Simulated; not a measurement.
# ZrS3: further runs on the relaxed cell, part 2 of 3

The task, for ZrS3: compare with the cell as listed and compute the optical spectrum.

DFT PBE+D3(BJ), scalar-relativistic, plane waves, PAW. The steps go on from the part before.

### 5 Changing settings: dr2_threshold 1.0e-09, n_extra_bands 16, accuracy low, ecutwfc left out

input.yaml

```yaml
crystal:
  lattice:
    - [5.1784842734, 0.0, 0.0]
    - [0.0, 3.65162466, 0.0]
    - [-1.1882176588, 0.0, 9.120816197]
  atoms:
    - { symbol: Zr, position: [0.28475845, 0.75, 0.65178673] }
    - { symbol: Zr, position: [0.71524155, 0.25, 0.34821327] }
    - { symbol: S, position: [0.87426438, 0.75, 0.17590559] }
    - { symbol: S, position: [0.12573562, 0.25, 0.82409441] }
    - { symbol: S, position: [0.23786358, 0.25, 0.44720625] }
    - { symbol: S, position: [0.76213642, 0.75, 0.55279375] }
    - { symbol: S, position: [0.52338434, 0.25, 0.82381262] }
    - { symbol: S, position: [0.47661566, 0.75, 0.17618738] }
kpoints:
  mp_grid: { grid: [6, 8, 4] }
hamiltonian:
  xc: pbe
  dispersion: d3bj
scf:
  occupations: { method: gaussian, width: 0.02 }
  convergence: { dr2_threshold: 1.0e-09 }
  n_extra_bands: 16
output:
  forces: true
  eigenvalues: true
  stress: true
relax:
  adjacent_minimum: "off"
  f_tol: 0.01
  max_steps: 40
accuracy: low
```

The run is started by

```bash
dft run input.yaml --threads 2 --pin off --max-ram 5120MiB --backend cpu --events-out ev --progress --plain --runs-dir out
```

Log:

```text
Warning: output.stress: scf.convergence.dr2_threshold = 1e-9 eV is looser than the 8e-10 eV advised for a printed stress (1e-10 eV for each atom of the cell: 8). What an SCF threshold leaves in a stress goes as its square root, and in the free energy as the threshold itself, and one threshold admits the most on a small cell: of the crystals measured, under no hybrid functional and no lock of the moments, on runs that ended without the residual-converged pass, on stresses that held no estimate of that error, the worst erred by over 100 MPa in a component at 1e-7 eV an atom and by under 5 at 1e-10. Every solve of this run answers to scf.convergence.dr2_threshold, and the tensor of one is reported: a single SCF on the reported geometry and on this run's grids (its basis.xc_grid and basis.ecutrho_ratio typed), with scf.convergence.dr2_threshold at 8e-10 eV or tighter, prints it and tightens no other solve. Else set scf.convergence.dr2_threshold to 8e-10 eV or tighter. The threshold is an SCF's pass mark: one that does not reach it within its budget of iterations ends unconverged, or closes short of it on a stop that the run arms, and scf.convergence.dr2_threshold's page says what that costs each kind of run
Warning: RAYON_NUM_THREADS=2 ignored (pool sized by the plan → 2); use --threads N
The last accepted step is kept in <dir> (removed where the run ends without a failure and the disk answers)
scf.n_extra_bands = 16 over 30 filled bands (N_el = 60.0): the run solves 46 bands
Engine: dft, aarch64-unknown-linux-gnu
Pseudopotentials: kind: paw
Pseudopotential: Zr, paw, valence charge 12, recommended cutoff 420 eV (normal), Zr.paw
Pseudopotential: S, paw, valence charge 6, recommended cutoff 420 eV (normal), S.paw
Functional definition: PBE
  parameter kappa = 0.804
  parameter beta = 0.06672455060314922
  exchange = pbe_x(kappa = kappa, mu = beta*pi^2/3)
  correlation = pbe_c(beta = beta)
Crystal: 8 atoms, lattice volume = 172.474 Å³
Basis set: ecut = 420 eV, 3389 PW (Γ), exchange–correlation on 72×50×128 points (8 copies of the dense FFT grid, shifted against one another)
Bands: 46, of which v1, the nominal top of the filled ones, is band 30 counted from 1 (29 counted from 0)
Symmetry: 4 space group operations
Space group: P21/m (ITA 11), of the structure as read, at distance tolerance 5.6e-5 Å
k-points: 70 of 192
Non-local potential: Zr, projectors of the file, l = 0: 3, l = 1: 2, l = 2: 2, l = 3: 2
Non-local potential: S, projectors of the file, l = 0: 2, l = 1: 2, l = 2: 2
PAW form: soft (Blöchl's): semilocal exchange-correlation on the pseudo side does not see the compensation charge
PAW one-centre angular grid: Zr, 590 points (default); XC on 64 Gauss nodes
PAW one-centre angular grid: S, 110 points (default); XC on 64 Gauss nodes
Initial density: superposition of atomic densities (neutral atoms: chi_scale 0, normalization atom), corrected by the library's trained network
Initial wavefunctions: pseudopotential atomic-orbital guess
Functional: x = pbe(κ = 0.804, μ = 0.2195149727645171), c = pbe(β = 0.06672455060314922)
SCF iter   1: F=—  HF=-13792.643737 eV  |F-HF|=—  |Δ(HF+E_count)|=         —  Δρ=4.63e-3  dr2=8.72e-2  ethr=1.77e-3  ⟨swp⟩=6.0  Hψ=14424  notcnv=0  defer=101
preconditioner: auto → Resta (q_TF=auto, 2.288 Å⁻¹)  ε∞=4.6  [insulator: Δε(μ)=1.148 eV  Ē_g=9.895 eV  σ=0.020 eV  W_gap=1.00  n_scr=40 (ndim 8)  ℏωp=18.8 eV  f_vac=0.023  D(μ)=0.00/eV (n_scr^D=0)  ε∞_Penn≈4.6]
SCF iter   2: F=—  HF=-13792.634252 eV  |F-HF|=—  |Δ(HF+E_count)|=   9.49e-3  Δρ=2.25e-3  dr2=7.33e-3  ethr=1.45e-4  ⟨swp⟩=2.1  Hψ=4234  notcnv=0  defer=658
SCF iter   3: F=—  HF=-13792.636189 eV  |F-HF|=—  |Δ(HF+E_count)|=   1.94e-3  Δρ=1.03e-3  dr2=1.73e-3  ethr=1.22e-5  ⟨swp⟩=2.4  Hψ=4296  notcnv=0  defer=659
SCF iter   4: F=—  HF=-13792.636952 eV  |F-HF|=—  |Δ(HF+E_count)|=   7.63e-4  Δρ=2.14e-4  dr2=1.15e-4  ethr=2.88e-6  ⟨swp⟩=2.0  Hψ=3706  notcnv=0  defer=659
SCF iter   5: F=—  HF=-13792.636996 eV  |F-HF|=—  |Δ(HF+E_count)|=   4.49e-5  Δρ=7.47e-5  dr2=1.08e-5  ethr=1.92e-7  ⟨swp⟩=2.1  Hψ=3808  notcnv=0  defer=659
SCF iter   6: F=—  HF=-13792.636842 eV  |F-HF|=—  |Δ(HF+E_count)|=   1.55e-4  Δρ=2.07e-5  dr2=8.73e-7  ethr=1.80e-8  ⟨swp⟩=2.0  Hψ=3968  notcnv=0  defer=659
SCF iter   7: F=—  HF=-13792.636843 eV  |F-HF|=—  |Δ(HF+E_count)|=   1.44e-6  Δρ=4.44e-6  dr2=4.85e-8  ethr=1.46e-9  ⟨swp⟩=2.0  Hψ=3942  notcnv=0  defer=659
SCF iter   8: F=—  HF=-13792.636843 eV  |F-HF|=—  |Δ(HF+E_count)|=   6.77e-8  Δρ=1.72e-6  dr2=9.05e-9  ethr=8.08e-11  ⟨swp⟩=2.0  Hψ=4065  notcnv=0  defer=659
SCF iter   9: F=-13792.636843 eV  HF=-13792.636843 eV  |F-HF|=2.73e-11  |Δ(HF+E_count)|=   4.27e-9  Δρ=5.51e-7  dr2=9.94e-10  ethr=1.67e-12  ⟨swp⟩=10.5  Hψ=18622  notcnv=0
SCF 1 converged in 9 iterations: F = -13792.636843 eV  dr2 = 9.94e-10
relax step   1: F+E_penalty+E_count = -13792.63684304 eV  Δ(F+E_penalty+E_count) = +0.000e0 eV  max|allowed force component| = 3.858e-1 eV/Å  Δτ_max = 0.0000 Å  (9 SCF iters, accepted)
Initial density: handed on by an earlier stage of this run
Initial wavefunctions: those handed on with the density
iter 1 solved again at ethr=1.34e-4 eV; its pass at ethr=3.10e-3 eV (dr2=8.06e-2 eV) is discarded
SCF iter   1: F=—  HF=-13792.614275 eV  |F-HF|=—  |Δ(HF+E_count)|=         —  Δρ=7.09e-3  dr2=8.20e-2  ethr=1.34e-4  ⟨swp⟩=1.8  Hψ=11723  notcnv=0  defer=659
preconditioner: auto → Resta (q_TF=auto, 2.288 Å⁻¹)  ε∞=4.6  [insulator: Δε(μ)=1.132 eV  Ē_g=9.932 eV  σ=0.020 eV  W_gap=1.00  n_scr=40 (ndim 8)  ℏωp=18.8 eV  f_vac=0.047  D(μ)=0.00/eV (n_scr^D=0)  ε∞_Penn≈4.6]
SCF iter   2: F=—  HF=-13792.600875 eV  |F-HF|=—  |Δ(HF+E_count)|=   1.34e-2  Δρ=3.29e-3  dr2=1.20e-2  ethr=1.34e-4  ⟨swp⟩=3.0  Hψ=4228  notcnv=0  defer=659
SCF iter   3: F=—  HF=-13792.599720 eV  |F-HF|=—  |Δ(HF+E_count)|=   1.15e-3  Δρ=1.19e-3  dr2=2.44e-3  ethr=1.99e-5  ⟨swp⟩=2.0  Hψ=4107  notcnv=0  defer=659
SCF iter   4: F=—  HF=-13792.599680 eV  |F-HF|=—  |Δ(HF+E_count)|=   3.99e-5  Δρ=2.96e-4  dr2=2.14e-4  ethr=4.06e-6  ⟨swp⟩=2.4  Hψ=3780  notcnv=0  defer=659
SCF iter   5: F=—  HF=-13792.599723 eV  |F-HF|=—  |Δ(HF+E_count)|=   4.30e-5  Δρ=9.11e-5  dr2=2.10e-5  ethr=3.57e-7  ⟨swp⟩=2.0  Hψ=3541  notcnv=0  defer=659
SCF iter   6: F=—  HF=-13792.599814 eV  |F-HF|=—  |Δ(HF+E_count)|=   9.02e-5  Δρ=3.01e-5  dr2=2.33e-6  ethr=3.50e-8  ⟨swp⟩=2.0  Hψ=3700  notcnv=0  defer=659
SCF iter   7: F=—  HF=-13792.599815 eV  |F-HF|=—  |Δ(HF+E_count)|=   1.85e-6  Δρ=5.27e-6  dr2=6.51e-8  ethr=3.89e-9  ⟨swp⟩=2.0  Hψ=4441  notcnv=0  defer=659
SCF iter   8: F=—  HF=-13792.599815 eV  |F-HF|=—  |Δ(HF+E_count)|=   9.44e-8  Δρ=1.30e-6  dr2=4.62e-9  ethr=1.08e-10  ⟨swp⟩=2.0  Hψ=4093  notcnv=0  defer=659
SCF iter   9: F=-13792.599815 eV  HF=-13792.599815 eV  |F-HF|=2.73e-11  |Δ(HF+E_count)|=   2.78e-9  Δρ=5.64e-7  dr2=8.61e-10  ethr=1.67e-12  ⟨swp⟩=12.3  Hψ=15924  notcnv=0
SCF 2 converged in 9 iterations: F = -13792.599815 eV  dr2 = 8.61e-10
relax step   2: F+E_penalty+E_count = -13792.59981550 eV  Δ(F+E_penalty+E_count) = +3.703e-2 eV  max|allowed force component| = 2.986e-1 eV/Å  Δτ_max = 0.0858 Å  (9 SCF iters, rejected (line search))
SCF iter   1: F=—  HF=-13792.656929 eV  |F-HF|=—  |Δ(HF+E_count)|=         —  Δρ=5.41e-3  dr2=4.69e-2  ethr=7.83e-4  ⟨swp⟩=4.0  Hψ=7664  notcnv=0  defer=645
preconditioner: auto → Resta (q_TF=auto, 2.288 Å⁻¹)  ε∞=4.6  [insulator: Δε(μ)=1.155 eV  Ē_g=9.915 eV  σ=0.020 eV  W_gap=1.00  n_scr=40 (ndim 8)  ℏωp=18.8 eV  f_vac=0.025  D(μ)=0.00/eV (n_scr^D=0)  ε∞_Penn≈4.6]
SCF iter   2: F=—  HF=-13792.649004 eV  |F-HF|=—  |Δ(HF+E_count)|=   7.93e-3  Δρ=2.52e-3  dr2=6.93e-3  ethr=7.82e-5  ⟨swp⟩=2.0  Hψ=4267  notcnv=0  defer=649
SCF iter   3: F=—  HF=-13792.648257 eV  |F-HF|=—  |Δ(HF+E_count)|=   7.47e-4  Δρ=8.48e-4  dr2=1.33e-3  ethr=1.16e-5  ⟨swp⟩=2.0  Hψ=3808  notcnv=0  defer=649
SCF iter   4: F=—  HF=-13792.648232 eV  |F-HF|=—  |Δ(HF+E_count)|=   2.49e-5  Δρ=2.24e-4  dr2=1.19e-4  ethr=2.22e-6  ⟨swp⟩=2.3  Hψ=3663  notcnv=0  defer=649
SCF iter   5: F=—  HF=-13792.648253 eV  |F-HF|=—  |Δ(HF+E_count)|=   2.08e-5  Δρ=6.88e-5  dr2=1.24e-5  ethr=1.98e-7  ⟨swp⟩=2.0  Hψ=3573  notcnv=0  defer=649
SCF iter   6: F=—  HF=-13792.647971 eV  |F-HF|=—  |Δ(HF+E_count)|=   2.82e-4  Δρ=2.24e-5  dr2=1.26e-6  ethr=2.06e-8  ⟨swp⟩=2.0  Hψ=3713  notcnv=0  defer=649
SCF iter   7: F=—  HF=-13792.647972 eV  |F-HF|=—  |Δ(HF+E_count)|=   1.15e-6  Δρ=4.07e-6  dr2=3.79e-8  ethr=2.10e-9  ⟨swp⟩=2.0  Hψ=3939  notcnv=0  defer=649
SCF iter   8: F=—  HF=-13792.647972 eV  |F-HF|=—  |Δ(HF+E_count)|=   4.72e-8  Δρ=1.00e-6  dr2=2.19e-9  ethr=6.32e-11  ⟨swp⟩=2.1  Hψ=4111  notcnv=0  defer=649
SCF iter   9: F=-13792.647972 eV  HF=-13792.647972 eV  |F-HF|=1.49e-10  |Δ(HF+E_count)|=   2.65e-9  Δρ=2.69e-7  dr2=2.29e-10  ethr=1.67e-12  ⟨swp⟩=11.2  Hψ=14661  notcnv=0
SCF 3 converged in 9 iterations: F = -13792.647972 eV  dr2 = 2.29e-10
relax step   3: F+E_penalty+E_count = -13792.64797182 eV  Δ(F+E_penalty+E_count) = -1.113e-2 eV  max|allowed force component| = 1.038e-1 eV/Å  Δτ_max = 0.0238 Å  (9 SCF iters, accepted)
SCF iter   1: F=—  HF=-13792.649102 eV  |F-HF|=—  |Δ(HF+E_count)|=         —  Δρ=5.50e-4  dr2=5.26e-4  ethr=6.98e-6  ⟨swp⟩=3.0  Hψ=6621  notcnv=0  defer=647
preconditioner: auto → Resta (q_TF=auto, 2.288 Å⁻¹)  ε∞=4.6  [insulator: Δε(μ)=1.162 eV  Ē_g=9.884 eV  σ=0.020 eV  W_gap=1.00  n_scr=40 (ndim 8)  ℏωp=18.8 eV  f_vac=0.025  D(μ)=0.00/eV (n_scr^D=0)  ε∞_Penn≈4.6]
SCF iter   2: F=—  HF=-13792.649005 eV  |F-HF|=—  |Δ(HF+E_count)|=   9.72e-5  Δρ=2.60e-4  dr2=7.99e-5  ethr=8.76e-7  ⟨swp⟩=1.0  Hψ=3780  notcnv=0  defer=647
SCF iter   3: F=—  HF=-13792.648733 eV  |F-HF|=—  |Δ(HF+E_count)|=   2.72e-4  Δρ=8.34e-5  dr2=1.73e-5  ethr=1.33e-7  ⟨swp⟩=2.0  Hψ=3746  notcnv=0  defer=647
SCF iter   4: F=—  HF=-13792.648730 eV  |F-HF|=—  |Δ(HF+E_count)|=   2.19e-6  Δρ=1.93e-5  dr2=8.20e-7  ethr=2.89e-8  ⟨swp⟩=2.2  Hψ=3535  notcnv=0  defer=647
SCF iter   5: F=—  HF=-13792.648730 eV  |F-HF|=—  |Δ(HF+E_count)|=   5.23e-7  Δρ=6.71e-6  dr2=9.78e-8  ethr=1.37e-9  ⟨swp⟩=2.1  Hψ=3912  notcnv=0  defer=647
SCF iter   6: F=—  HF=-13792.648730 eV  |F-HF|=—  |Δ(HF+E_count)|=   4.67e-8  Δρ=1.84e-6  dr2=9.77e-9  ethr=1.63e-10  ⟨swp⟩=2.0  Hψ=3707  notcnv=0  defer=647
SCF iter   7: F=-13792.648730 eV  HF=-13792.648730 eV  |F-HF|=5.80e-10  |Δ(HF+E_count)|=   7.46e-9  Δρ=4.80e-7  dr2=6.12e-10  ethr=1.67e-12  ⟨swp⟩=8.7  Hψ=16079  notcnv=0
SCF 4 converged in 7 iterations: F = -13792.648730 eV  dr2 = 6.12e-10
relax step   4: F+E_penalty+E_count = -13792.64872994 eV  Δ(F+E_penalty+E_count) = -7.581e-4 eV  max|allowed force component| = 1.914e-2 eV/Å  Δτ_max = 0.0076 Å  (7 SCF iters, accepted)
SCF iter   1: F=—  HF=-13792.649097 eV  |F-HF|=—  |Δ(HF+E_count)|=         —  Δρ=2.23e-4  dr2=7.31e-5  ethr=2.02e-6  ⟨swp⟩=2.0  Hψ=6353  notcnv=0  defer=647
preconditioner: auto → Resta (q_TF=auto, 2.288 Å⁻¹)  ε∞=4.6  [insulator: Δε(μ)=1.167 eV  Ē_g=9.888 eV  σ=0.020 eV  W_gap=1.00  n_scr=40 (ndim 8)  ℏωp=18.8 eV  f_vac=0.026  D(μ)=0.00/eV (n_scr^D=0)  ε∞_Penn≈4.6]
SCF iter   2: F=—  HF=-13792.648811 eV  |F-HF|=—  |Δ(HF+E_count)|=   2.87e-4  Δρ=1.10e-4  dr2=1.52e-5  ethr=1.22e-7  ⟨swp⟩=1.4  Hψ=4197  notcnv=0  defer=643
SCF iter   3: F=—  HF=-13792.648809 eV  |F-HF|=—  |Δ(HF+E_count)|=   1.91e-6  Δρ=3.63e-5  dr2=3.34e-6  ethr=2.53e-8  ⟨swp⟩=2.0  Hψ=3656  notcnv=0  defer=643
SCF iter   4: F=—  HF=-13792.648807 eV  |F-HF|=—  |Δ(HF+E_count)|=   1.93e-6  Δρ=8.77e-6  dr2=1.79e-7  ethr=5.57e-9  ⟨swp⟩=2.2  Hψ=3594  notcnv=0  defer=643
SCF iter   5: F=—  HF=-13792.648807 eV  |F-HF|=—  |Δ(HF+E_count)|=   5.31e-8  Δρ=2.97e-6  dr2=2.15e-8  ethr=2.99e-10  ⟨swp⟩=2.1  Hψ=3588  notcnv=0  defer=643
SCF iter   6: F=—  HF=-13792.648807 eV  |F-HF|=—  |Δ(HF+E_count)|=   9.42e-9  Δρ=9.18e-7  dr2=2.76e-9  ethr=3.59e-11  ⟨swp⟩=2.0  Hψ=3977  notcnv=0  defer=643
SCF iter   7: F=-13792.648807 eV  HF=-13792.648807 eV  |F-HF|=9.46e-11  |Δ(HF+E_count)|=   1.76e-9  Δρ=1.98e-7  dr2=9.24e-11  ethr=1.67e-12  ⟨swp⟩=9.0  Hψ=13086  notcnv=0
SCF 5 converged in 7 iterations: F = -13792.648807 eV  dr2 = 9.24e-11
relax step   5: F+E_penalty+E_count = -13792.64880700 eV  Δ(F+E_penalty+E_count) = -7.706e-5 eV  max|allowed force component| = 7.089e-3 eV/Å  Δτ_max = 0.0036 Å  (7 SCF iters, accepted)
SCF converged after 7 iterations
Free energy (F): -13792.648807 eV
Harris-Foulkes:  -13792.648807 eV  (|F-HF|=9.46e-11)
Internal energy: -13792.648807 eV  (E = F + TS)
E sigma→0 (E₀):  -13792.648807 eV
Fermi energy:    7.533906 eV
--- Per-component energies (eV) ---
  E_band       = -324.134979
  E_kinetic    = 1308.052244
  E_local      = -3188.215580  (includes V_loc(G=0)·N_el)
  E_nonlocal   = 327.771227
  E_hartree    = 1163.148623
  E_xc         = -908.309189
  E_vxc        = -909.453978  (∫ρ·V_xc dr)
  E_paw        = -9508.398709  (= ΣΔE_a)
  E_vpaw       = -188.586199  (= ΣTr[D̂ρ^β])
  E_aug_tail   = 0.000058  (compensation charges beyond the density's cutoff)
  E_ewald      = -2983.928022
  E_disp       = -2.769459  (pairwise vdW)
  E_smearing   = -0.000000  (= −TS)
  E_closure    = -0.000000  (closes the sum)
  Σ components = -13792.648807   (vs F -13792.648807, Δ=0.00e0)
--- Forces (eV/Å), atoms counted from 1 ---
  atom   1  Zr     0.00355664     0.00000000    -0.00708877
  atom   2  Zr    -0.00355664     0.00000000     0.00708877
  atom   3  S      0.00269632     0.00000000    -0.00605113
  atom   4  S     -0.00269632     0.00000000     0.00605113
  atom   5  S     -0.00046434     0.00000000    -0.00543906
  atom   6  S      0.00046434     0.00000000     0.00543906
  atom   7  S     -0.00035312     0.00000000     0.00356162
  atom   8  S      0.00035312     0.00000000    -0.00356162
  max |Σ_I F_I| component: 0.00e0 eV/Å
--- Stress (GPa, compression-positive) ---
       -2.198909       0.000000       0.011825
        0.000000      -2.316355       0.000000
        0.011825       0.000000      -1.374812
  P = ⅓ Tr σ = -1.9634 GPa (-19.634 kbar)
--- Band table (eV; the first three rows and the last of 70) ---
  k-point 0: bands = ["-41.6473", "-41.6442", "-19.8109", "-19.7691", "-19.6590", "-19.6482", "-19.5954", "-19.5666", "-7.8570", "-7.6266", "-5.3247", "-4.2674", "-3.0341", "-3.0148", "1.3957", "1.6940", "2.5057", "2.7849", "2.8309", "3.5434", "3.6725", "4.7124", "5.0695", "6.0584", "6.4771", "6.4783", "6.5679", "6.6072", "6.8430", "6.9337", "8.2105", "8.6046", "10.3240", "10.4164", "10.7497", "10.9497", "11.1065", "11.1317", "11.1871", "11.8343", "12.1757", "12.4855", "12.5324", "13.2485", "13.6658", "14.3046"]
  k-point 1: bands = ["-41.6473", "-41.6442", "-19.8108", "-19.7692", "-19.6590", "-19.6482", "-19.5954", "-19.5666", "-7.8275", "-7.6615", "-5.3161", "-4.2674", "-3.0359", "-3.0130", "1.4440", "1.7005", "2.1202", "2.7944", "3.2271", "3.5528", "3.6572", "4.7744", "5.0895", "5.8967", "6.3973", "6.4826", "6.6021", "6.6459", "6.8195", "6.9172", "8.1545", "8.6704", "10.3166", "10.4248", "10.7067", "10.9558", "11.0947", "11.1170", "11.1495", "11.9834", "12.3232", "12.4658", "12.5473", "13.2482", "13.4565", "14.3353"]
  k-point 2: bands = ["-41.6473", "-41.6442", "-19.8107", "-19.7693", "-19.6590", "-19.6482", "-19.5954", "-19.5666", "-7.7705", "-7.7238", "-5.3075", "-4.2674", "-3.0375", "-3.0114", "1.5351", "1.6969", "1.8701", "2.7945", "3.4648", "3.5656", "3.6385", "4.8893", "5.1097", "5.6658", "6.3832", "6.4879", "6.5957", "6.6677", "6.7960", "6.9065", "8.1182", "8.7173", "10.3080", "10.4331", "10.6810", "10.9485", "11.0580", "11.0907", "11.1677", "12.1185", "12.4419", "12.5562", "12.5852", "12.8872", "13.6011", "14.3551"]
  k-point 69: bands = ["-41.6349", "-41.6349", "-19.8708", "-19.8708", "-19.7408", "-19.7408", "-19.5653", "-19.5653", "-7.2894", "-7.2894", "-4.4385", "-4.4385", "-3.5787", "-3.5787", "2.0775", "2.0775", "3.3464", "3.3464", "3.7710", "3.7710", "3.9498", "3.9498", "4.1287", "4.1287", "5.1012", "5.1012", "5.5483", "5.5483", "6.0126", "6.0126", "8.8144", "8.8144", "10.2573", "10.2573", "10.4434", "10.4434", "11.1322", "11.1322", "11.8424", "11.8424", "12.4463", "12.4463", "13.9689", "13.9689", "14.8516", "14.8516"]
--- Relaxed structure (5 steps of the walk, 4 accepted, 0 SCFs on fresh bases) ---
  F+E_penalty+E_count = -13792.64880700 eV   max|allowed force component| = 7.089e-3 eV/Å
  atoms:
    - { symbol: Zr, position: [0.2843811509993859, 0.75, 0.6505762753928362] }
    - { symbol: Zr, position: [0.7156188490006141, 0.25, 0.34942372460716375] }
    - { symbol: S, position: [0.8765422502721548, 0.75, 0.17775508845181748] }
    - { symbol: S, position: [0.12345774972784497, 0.25, 0.8222449115481827] }
    - { symbol: S, position: [0.23760020762999334, 0.25, 0.44610143412159725] }
    - { symbol: S, position: [0.7623997923700067, 0.75, 0.5538985658784029] }
    - { symbol: S, position: [0.5256100349747759, 0.25, 0.821352337497265] }
    - { symbol: S, position: [0.47438996502522424, 0.75, 0.1786476625027351] }
```

It took 68 s on 2 threads of Arm Neoverse V2, shared host; peak memory 0.69 GiB.

```csv
run,ending,energy change,pressure (GPa),gap (eV),force (eV/Å),cycles,time
step 4,converged,0,-2.0,1.17,0.01,-,49 s
variant,converged,0.0 meV/atom,-2.0,1.17,0.01,-,68 s
```

Changing the convergence setting, band count and accuracy level leaves the energy as it was (0.0 meV/atom).

(Continued in part 3 of 3.)
